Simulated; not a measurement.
# AlN: two normal modes frozen in, part 3 of 3

A grid of calculations on AlN (P6_3/mmc, No. 194; 8 atoms in the cell), to see where the energy is lowest and how it rises around there.

DFT LDA, scalar-relativistic, plane waves, PAW.

## 9. Grid point (−0.187 Å, −0.080 Å)

Input file input.yaml:

```yaml
crystal:
  lattice:
    - [-3.2758593877, 0.0, 0.0]
    - [0.0, 0.0, -4.1006874301]
    - [0.0, -5.6739548979, 0.0]
  atoms:
    - { symbol: Al, position: [0.5570842572, 0.2694113795, 0.1666666667] }
    - { symbol: Al, position: [0.9429157428, 0.2305886205, 0.6666666667] }
    - { symbol: Al, position: [1.0570842572, 0.7694113795, 0.3333333333] }
    - { symbol: Al, position: [0.4429157428, 0.7305886205, 0.8333333333] }
    - { symbol: "N", position: [0.555546646, 0.7515167338, 0.1666666667] }
    - { symbol: "N", position: [0.944453354, 0.7484832662, 0.6666666667] }
    - { symbol: "N", position: [1.055546646, 0.2515167338, 0.3333333333] }
    - { symbol: "N", position: [0.444453354, 0.2484832662, 0.8333333333] }
basis:
  ecutwfc: 520.0
kpoints:
  mp_grid: { grid: [8, 6, 4] }
hamiltonian:
  xc: lda
  pseudopotentials: { kind: paw, paw: { folder: soft_1 } }
scf:
  occupations: { method: gaussian, width: 0.05 }
output:
  forces: true
  stress: true
  eigenvalues: true
```

Started as:

```bash
> dft run input.yaml --threads 2 --pin off --max-ram 4096MiB --backend cpu --events-out ev --progress --plain --runs-dir out
```

The log of the run, shortened:

```text
Warning: <dir> the record states the generating functional pbe (its physics header spells it `PBE`), which answers neither for hamiltonian.xc's functional nor for the lda family's — results may be inconsistent (PPs are generated against a specific XC)
[...]
Warning: RAYON_NUM_THREADS=2 ignored (pool sized by the plan → 2); use --threads N
[...]
Pseudopotentials: kind: paw
Pseudopotential: Al, paw, valence charge 3, recommended cutoff 420 eV (normal), <dir>
Pseudopotential: N, paw, valence charge 5, recommended cutoff 420 eV (normal), <dir>
Functional definition: SPW92
[...]
  atom   3  Al     0.54188881    -0.22156021     0.60173642
  atom   4  Al    -0.54188881    -0.22156021    -0.60173642
  atom   5  N      0.31106650     0.38381141    -0.00076339
  atom   6  N     -0.31106650     0.38381141     0.00076339
  atom   7  N      0.31106650    -0.38381141    -0.00076339
  atom   8  N     -0.31106650    -0.38381141     0.00076339
[...]
--- Stress (GPa, compression-positive) ---
       -2.810951       0.000000      -0.848414
        0.000000      -1.020815       0.000000
       -0.848414       0.000000      -0.086808
  P = ⅓ Tr σ = -1.3062 GPa (-13.062 kbar)
--- Band table (eV; the first three rows and the last of 78) ---
[... band rows left out ...]
[...]
```

Run time: 12 s. Hardware: 2 threads of Arm Neoverse N1, shared host; peak memory 0.41 GiB.

Energy on the map's scale: 0.41 eV.

## 10. Grid point (−0.037 Å, −0.080 Å)

Input file input.yaml:

```yaml
crystal:
  lattice:
    - [-3.2758593877, 0.0, 0.0]
    - [0.0, 0.0, -4.1006874301]
    - [0.0, -5.6739548979, 0.0]
  atoms:
    - { symbol: Al, position: [0.5114168514, 0.2694113795, 0.1666666667] }
    - { symbol: Al, position: [0.9885831486, 0.2305886205, 0.6666666667] }
    - { symbol: Al, position: [1.0114168514, 0.7694113795, 0.3333333333] }
    - { symbol: Al, position: [0.4885831486, 0.7305886205, 0.8333333333] }
    - { symbol: "N", position: [0.5111093292, 0.7515167338, 0.1666666667] }
    - { symbol: "N", position: [0.9888906708, 0.7484832662, 0.6666666667] }
    - { symbol: "N", position: [1.0111093292, 0.2515167338, 0.3333333333] }
    - { symbol: "N", position: [0.4888906708, 0.2484832662, 0.8333333333] }
basis:
  ecutwfc: 520.0
kpoints:
  mp_grid: { grid: [8, 6, 4] }
hamiltonian:
  xc: lda
  pseudopotentials: { kind: paw, paw: { folder: soft_1 } }
scf:
  occupations: { method: gaussian, width: 0.05 }
output:
  forces: true
  stress: true
  eigenvalues: true
```

Started as:

```bash
> dft run input.yaml --threads 2 --pin off --max-ram 4096MiB --backend cpu --events-out ev --progress --plain --runs-dir out
```

The log of the run, shortened:

```text
[...]
SCF converged after 7 iterations
Free energy (F): -3558.609717 eV
[...]
E sigma→0 (E₀):  -3558.609717 eV
Fermi energy:    10.975369 eV
[...]
--- Forces (eV/Å), atoms counted from 1 ---
  atom   1  Al     0.10493575    -0.06794900     0.62368930
  atom   2  Al    -0.10493575    -0.06794900    -0.62368930
  atom   3  Al     0.10493575     0.06794900     0.62368930
[...]
  atom   6  N     -0.05597600     0.03050545    -0.00317357
  atom   7  N      0.05597600    -0.03050545     0.00317357
  atom   8  N     -0.05597600    -0.03050545    -0.00317357
[...]
--- Stress (GPa, compression-positive) ---
       -0.482370       0.000000      -0.180059
        0.000000      -0.105716       0.000000
       -0.180059       0.000000       2.333709
  P = ⅓ Tr σ = 0.5819 GPa (5.819 kbar)
--- Band table (eV; the first three rows and the last of 78) ---
[... band rows left out ...]
[...]
```

It took 12 s on 2 threads of Arm Neoverse N1, shared host; peak memory 0.41 GiB.

Energy on the map's scale: 0.11 eV.

## 11. The run at (−0.187 Å, 0.000 Å)

Input file input.yaml:

```yaml
crystal:
  lattice:
    - [-3.2758593877, 0.0, 0.0]
    - [0.0, 0.0, -4.1006874301]
    - [0.0, -5.6739548979, 0.0]
  atoms:
    - { symbol: Al, position: [0.5570842572, 0.25, 0.1666666667] }
    - { symbol: Al, position: [0.9429157428, 0.25, 0.6666666667] }
    - { symbol: Al, position: [1.0570842572, 0.75, 0.3333333333] }
    - { symbol: Al, position: [0.4429157428, 0.75, 0.8333333333] }
    - { symbol: "N", position: [0.555546646, 0.75, 0.1666666667] }
    - { symbol: "N", position: [0.944453354, 0.75, 0.6666666667] }
    - { symbol: "N", position: [1.055546646, 0.25, 0.3333333333] }
    - { symbol: "N", position: [0.444453354, 0.25, 0.8333333333] }
basis:
  ecutwfc: 520.0
kpoints:
  mp_grid: { grid: [8, 6, 4] }
hamiltonian:
  xc: lda
  pseudopotentials: { kind: paw, paw: { folder: soft_1 } }
scf:
  occupations: { method: gaussian, width: 0.05 }
output:
  forces: true
  stress: true
  eigenvalues: true
```

Started as:

```bash
> dft run input.yaml --threads 2 --pin off --max-ram 4096MiB --backend cpu --events-out ev --progress --plain --runs-dir out
```

The log of the run, shortened:

```text
[...]
SCF converged after 7 iterations
Free energy (F): -3558.408023 eV
[...]
E sigma→0 (E₀):  -3558.408023 eV
Fermi energy:    10.893550 eV
[...]
--- Forces (eV/Å), atoms counted from 1 ---
  atom   1  Al     0.55606672     0.30231728     0.00000000
  atom   2  Al    -0.55606672     0.30231728     0.00000000
  atom   3  Al     0.55606672    -0.30231728     0.00000000
[...]
  atom   6  N     -0.30648098     0.37631163    -0.00000000
  atom   7  N      0.30648098    -0.37631163    -0.00000000
  atom   8  N     -0.30648098    -0.37631163     0.00000000
[...]
--- Stress (GPa, compression-positive) ---
       -2.472131       0.000000       0.000000
        0.000000      -0.995374       0.000000
        0.000000       0.000000      -2.534712
  P = ⅓ Tr σ = -2.0007 GPa (-20.007 kbar)
--- Band table (eV; the first three rows and the last of 60) ---
[... band rows left out ...]
[...]
```

It took 9.4 s on 2 threads of Arm Neoverse N1, shared host; peak memory 0.39 GiB.

That is 0.31 eV from the zero.

## 12. Point (−0.037 Å, 0.000 Å)

Input file input.yaml:

```yaml
crystal:
  lattice:
    - [-3.2758593877, 0.0, 0.0]
    - [0.0, 0.0, -4.1006874301]
    - [0.0, -5.6739548979, 0.0]
  atoms:
    - { symbol: Al, position: [0.5114168514, 0.25, 0.1666666667] }
    - { symbol: Al, position: [0.9885831486, 0.25, 0.6666666667] }
    - { symbol: Al, position: [1.0114168514, 0.75, 0.3333333333] }
    - { symbol: Al, position: [0.4885831486, 0.75, 0.8333333333] }
    - { symbol: "N", position: [0.5111093292, 0.75, 0.1666666667] }
    - { symbol: "N", position: [0.9888906708, 0.75, 0.6666666667] }
    - { symbol: "N", position: [1.0111093292, 0.25, 0.3333333333] }
    - { symbol: "N", position: [0.4888906708, 0.25, 0.8333333333] }
basis:
  ecutwfc: 520.0
kpoints:
  mp_grid: { grid: [8, 6, 4] }
hamiltonian:
  xc: lda
  pseudopotentials: { kind: paw, paw: { folder: soft_1 } }
scf:
  occupations: { method: gaussian, width: 0.05 }
output:
  forces: true
  stress: true
  eigenvalues: true
```

Started as:

```bash
> dft run input.yaml --threads 2 --pin off --max-ram 4096MiB --backend cpu --events-out ev --progress --plain --runs-dir out
```

The log of the run, shortened:

```text
[...]
SCF converged after 6 iterations
Free energy (F): -3558.707110 eV
[...]
E sigma→0 (E₀):  -3558.707110 eV
Fermi energy:    10.996143 eV
[...]
--- Forces (eV/Å), atoms counted from 1 ---
  atom   1  Al     0.10793233     0.01375743     0.00000000
  atom   2  Al    -0.10793233     0.01375743     0.00000000
  atom   3  Al     0.10793233    -0.01375743     0.00000000
[...]
  atom   6  N     -0.05491957     0.01678804     0.00000000
  atom   7  N      0.05491957    -0.01678804     0.00000000
  atom   8  N     -0.05491957    -0.01678804     0.00000000
[...]
--- Stress (GPa, compression-positive) ---
       -0.115854       0.000000       0.000000
        0.000000      -0.085050       0.000000
        0.000000       0.000000      -0.122669
  P = ⅓ Tr σ = -0.1079 GPa (-1.079 kbar)
--- Band table (eV; the first three rows and the last of 60) ---
[... band rows left out ...]
[...]
```

Wall time 8 s (2 threads of Arm Neoverse N1, shared host); peak memory 0.39 GiB.

On the map this point reads 0.012 eV.

## 13. Grid point (−0.075 Å, −0.199 Å)

Input file input.yaml:

```yaml
crystal:
  lattice:
    - [-3.2758593877, 0.0, 0.0]
    - [0.0, 0.0, -4.1006874301]
    - [0.0, -5.6739548979, 0.0]
  atoms:
    - { symbol: Al, position: [0.5228337029, 0.2985284488, 0.1666666667] }
    - { symbol: Al, position: [0.9771662971, 0.2014715512, 0.6666666667] }
    - { symbol: Al, position: [1.0228337029, 0.7985284488, 0.3333333333] }
    - { symbol: Al, position: [0.4771662971, 0.7014715512, 0.8333333333] }
    - { symbol: "N", position: [0.5222186584, 0.7537918346, 0.1666666667] }
    - { symbol: "N", position: [0.9777813416, 0.7462081654, 0.6666666667] }
    - { symbol: "N", position: [1.0222186584, 0.2537918346, 0.3333333333] }
    - { symbol: "N", position: [0.4777813416, 0.2462081654, 0.8333333333] }
basis:
  ecutwfc: 520.0
kpoints:
  mp_grid: { grid: [8, 6, 4] }
hamiltonian:
  xc: lda
  pseudopotentials: { kind: paw, paw: { folder: soft_1 } }
scf:
  occupations: { method: gaussian, width: 0.05 }
output:
  forces: true
  stress: true
  eigenvalues: true
```

Started as:

```bash
> dft run input.yaml --threads 2 --pin off --max-ram 4096MiB --backend cpu --events-out ev --progress --plain --runs-dir out
```

The log of the run, shortened:

```text
[...]
SCF converged after 7 iterations
Free energy (F): -3558.001329 eV
[...]
E sigma→0 (E₀):  -3558.001329 eV
Fermi energy:    10.855137 eV
[...]
--- Forces (eV/Å), atoms counted from 1 ---
  atom   1  Al     0.17814371    -0.47220865     1.89382664
  atom   2  Al    -0.17814371    -0.47220865    -1.89382664
  atom   3  Al     0.17814371     0.47220865     1.89382664
[...]
  atom   6  N     -0.12486491     0.14365151     0.27777258
  atom   7  N      0.12486491    -0.14365151    -0.27777258
  atom   8  N     -0.12486491    -0.14365151     0.27777258
[...]
--- Stress (GPa, compression-positive) ---
       -2.583397       0.000000      -0.935498
        0.000000      -0.138233       0.000000
       -0.935498       0.000000      15.146656
  P = ⅓ Tr σ = 4.1417 GPa (41.417 kbar)
--- Band table (eV; the first three rows and the last of 78) ---
[... band rows left out ...]
[...]
```

Wall time 12 s (2 threads of Arm Neoverse N1, shared host); peak memory 0.41 GiB.

Energy on the map's scale: 0.72 eV.

## 14. Energy over the grid

36 points were computed, 85 more follow by symmetry. Energies in eV, from the relaxed high-symmetry cell:

```
amplitude of mode 5 (275 cm⁻¹), largest displacement (Å) ↓, amplitude of mode 4 (170 cm⁻¹), largest displacement (Å) →  −0.187  −0.150  −0.112  −0.075  −0.037  0.000  0.037  0.075  0.112  0.150  0.187
                                                                                                                 0.199    0.96    0.85    0.77    0.72    0.68   0.67   0.68   0.72   0.77   0.85   0.96
                                                                                                                 0.159    0.71    0.60    0.52    0.46    0.42   0.41   0.42   0.46   0.52   0.60   0.71
                                                                                                                 0.119    0.53    0.42    0.33    0.27    0.24   0.22   0.24   0.27   0.33   0.42   0.53
                                                                                                                 0.080    0.41    0.29    0.21    0.15    0.11   0.10   0.11   0.15   0.21   0.29   0.41
                                                                                                                 0.040    0.33    0.22    0.13    0.07    0.04   0.02   0.04   0.07   0.13   0.22   0.33
                                                                                                                 0.000    0.31    0.20    0.11    0.05    0.01   0.00   0.01   0.05   0.11   0.20   0.31
                                                                                                                −0.040    0.33    0.22    0.13    0.07    0.04   0.02   0.04   0.07   0.13   0.22   0.33
                                                                                                                −0.080    0.41    0.29    0.21    0.15    0.11   0.10   0.11   0.15   0.21   0.29   0.41
                                                                                                                −0.119    0.53    0.42    0.33    0.27    0.24   0.22   0.24   0.27   0.33   0.42   0.53
                                                                                                                −0.159    0.71    0.60    0.52    0.46    0.42   0.41   0.42   0.46   0.52   0.60   0.71
                                                                                                                −0.199    0.96    0.85    0.77    0.72    0.68   0.67   0.68   0.72   0.77   0.85   0.96
```

The pressure (GPa) at each point:

```tsv
amplitude of mode 5 (275 cm⁻¹), largest displacement (Å) ↓, amplitude of mode 4 (170 cm⁻¹), largest displacement (Å) →	−0.187	−0.150	−0.112	−0.075	−0.037	0.000	0.037	0.075	0.112	0.150	0.187
0.199	2.5	3.2	3.7	4.1	4.4	4.5	4.4	4.1	3.7	3.2	2.5
0.159	0.8	1.5	2.1	2.5	2.7	2.8	2.7	2.5	2.1	1.5	0.8
0.119	−0.4	0.3	0.8	1.2	1.5	1.5	1.5	1.2	0.8	0.3	−0.4
0.080	−1.3	−0.6	−0.1	0.3	0.6	0.7	0.6	0.3	−0.1	−0.6	−1.3
0.040	−1.8	−1.2	−0.6	−0.2	0.1	0.1	0.1	−0.2	−0.6	−1.2	−1.8
0.000	−2.0	−1.3	−0.8	−0.4	−0.1	0.0	−0.1	−0.4	−0.8	−1.3	−2.0
−0.040	−1.8	−1.2	−0.6	−0.2	0.1	0.1	0.1	−0.2	−0.6	−1.2	−1.8
−0.080	−1.3	−0.6	−0.1	0.3	0.6	0.7	0.6	0.3	−0.1	−0.6	−1.3
−0.119	−0.4	0.3	0.8	1.2	1.5	1.5	1.5	1.2	0.8	0.3	−0.4
−0.159	0.8	1.5	2.1	2.5	2.7	2.8	2.7	2.5	2.1	1.5	0.8
−0.199	2.5	3.2	3.7	4.1	4.4	4.5	4.4	4.1	3.7	3.2	2.5
```

## 15. Summary of results

This closing draws on all 3 parts.

| quantity | value |
| --- | --- |
| lowest point | (0.000 Å, 0.000 Å), 0.00 eV |
| highest computed point | (−0.187 Å, −0.199 Å), 0.96 eV above the lowest |
| modes | 24 from 0 to 770 cm⁻¹ |
| pressure (GPa) | −2.0 at (−0.187 Å, 0.000 Å) to 4.5 at (0.000 Å, −0.199 Å); 0.0 at the lowest point |
| time for all points | 7.1 min on 2 threads, shared host |
| step 3, run with eigensolver.kind davidson, mixing.algorithm msr1, mixing.beta 0.5, ecutwfc left out (against step 2) | +1.7 meV/atom |

What this shows: No mode of this cell is imaginary beyond 10 cm⁻¹; other wave vectors were not probed. The lowest computed point is at (0.000 Å, 0.000 Å), which is the relaxed high-symmetry cell itself. No other kind of well shows on this grid. The highest computed point, (−0.187 Å, −0.199 Å), lies 0.96 eV above the lowest. Round the minimum the two coordinates are nearly uncoupled. With the other coordinates free, the energies away from the reference would be the same or lower.
